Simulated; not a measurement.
# CdTe: energy over the lattice constants a and c, part 3 of 3

Aim: map the energy of CdTe (P6_3mc, No. 186; 4 atoms in the cell) over two coordinates, and find its wells, ridges and stiffness.

DFT PBEsol, scalar-relativistic, plane waves, PAW. The steps go on from the part before.

## 14. Grid point (4.470 Å, 7.52 Å)

input.yaml reads:

```yaml
crystal:
  lattice:
    - [4.4701, 0.0, 0.0]
    - [-2.23505, 3.8712201575, 0.0]
    - [0.0, 0.0, 7.5193167172]
  atoms:
    - { symbol: Cd, position: [0.3333333333, 0.6666666667, 0.000282962] }
    - { symbol: Cd, position: [0.6666666667, 0.3333333333, 0.500282962] }
    - { symbol: Te, position: [0.3333333333, 0.6666666667, 0.374717038] }
    - { symbol: Te, position: [0.6666666667, 0.3333333333, 0.874717038] }
basis:
  ecutwfc: 420
kpoints:
  mp_grid: { grid: [9, 9, 4] }
hamiltonian:
  xc: pbesol
  pseudopotentials: { kind: paw, paw: { folder: soft_1 } }
scf:
  occupations: { method: gaussian, width: 0.05 }
output:
  forces: true
  stress: true
  eigenvalues: true
```

On the command line:

```console
dft run input.yaml --threads 1 --pin off --max-ram 2048MiB --backend cpu --events-out ev --progress --plain --runs-dir out
```

The log of the run, cut to the lines that bear on the results:

```text
[...]
SCF converged after 8 iterations
Free energy (F): -30172.923256 eV
[...]
E sigma→0 (E₀):  -30172.923256 eV
Fermi energy:    8.413820 eV
[...]
--- Forces (eV/Å), atoms counted from 1 ---
  atom   1  Cd     0.00000000     0.00000000     0.20938240
  atom   2  Cd     0.00000000    -0.00000000     0.20938240
  atom   3  Te    -0.00000000     0.00000000    -0.20937059
  atom   4  Te    -0.00000000    -0.00000000    -0.20937059
[...]
--- Stress (GPa, compression-positive) ---
        3.084861      -0.000000       0.000000
        0.000000       3.084861       0.000000
        0.000000       0.000000       0.843669
  P = ⅓ Tr σ = 2.3378 GPa (23.378 kbar)
--- Band table (eV; the first three rows and the last of 36) ---
[...]
```

It took 38 s on 1 thread of Arm Neoverse N1, shared host; peak memory 0.42 GiB.

That is 15 meV/atom from the zero.

## 15. Energy over the grid

25 points were computed. Energies in meV/atom, from the relaxed crystal:

```tsv
lattice constant c (Å) ↓, lattice constant a (and b) (Å) →	4.356	4.470	4.585	4.699	4.814
8.12	86	50	48	73	118
7.82	66	22	14	33	74
7.52	67	15	0	13	49
7.22	102	41	18	25	54
6.92	188	117	85	85	107
```

The pressure (GPa) at each point:

```
lattice constant c (Å) ↓, lattice constant a (and b) (Å) →  4.356  4.470  4.585  4.699  4.814
                                                      8.12    2.3   −0.4   −2.3   −3.7   −4.7
                                                      7.82    3.6    0.7   −1.4   −3.0   −4.1
                                                      7.52    5.6    2.3    0.0   −1.8   −3.0
                                                      7.22    8.2    4.6    2.0    0.0   −1.5
                                                      6.92   12.0    7.9    4.9    2.6    0.9
```

## 16. Outcome

The summary covers parts 1 to 3. Changes of volume or cell count from the first structure of part 1.

```
                                                                                                 quantity                                                                            value
                                                                                             relaxed cell       a = 4.585 Å, b = 4.585 Å, c = 7.519 Å, α = 90.00°, β = 90.00°, γ = 120.00°
                                                                                     space group (0.01 Å)                                                                 P6_3mc (No. 186)
                                                                                                   volume                                                                    34.22 Å³/atom
                                                                                             lowest point                                                    (4.585 Å, 7.52 Å), 0 meV/atom
                                                                                   highest computed point                                 (4.356 Å, 6.92 Å), 188 meV/atom above the lowest
                                                                                           pressure (GPa)  −4.7 at (4.814 Å, 8.12 Å) to 12.0 at (4.356 Å, 6.92 Å); 0.0 at the lowest point
                                                                                      time for all points                                                  17 min on 1 thread, shared host
step 9, run with occupations.method fermi_dirac, occupations.width 0.3, ecutwfc left out (against step 8)                                                                    +4.8 meV/atom
```

**Reading.** Relaxation lowered the volume by 3.2 %. The lowest computed point is at (4.585 Å, 7.52 Å), which is the relaxed crystal itself. No other kind of well shows on this grid. The highest computed point, (4.356 Å, 6.92 Å), lies 188 meV/atom above the lowest. Round the minimum the valley is somewhat tilted: raising lattice constant a (and b) shifts the best value of lattice constant c downwards (coupling k₁₂/√(k₁₁k₂₂) about 0.2). With the other coordinates free, the energies away from the reference would be the same or lower. These runs have no spin-orbit coupling; with Te it would split and shift bands.
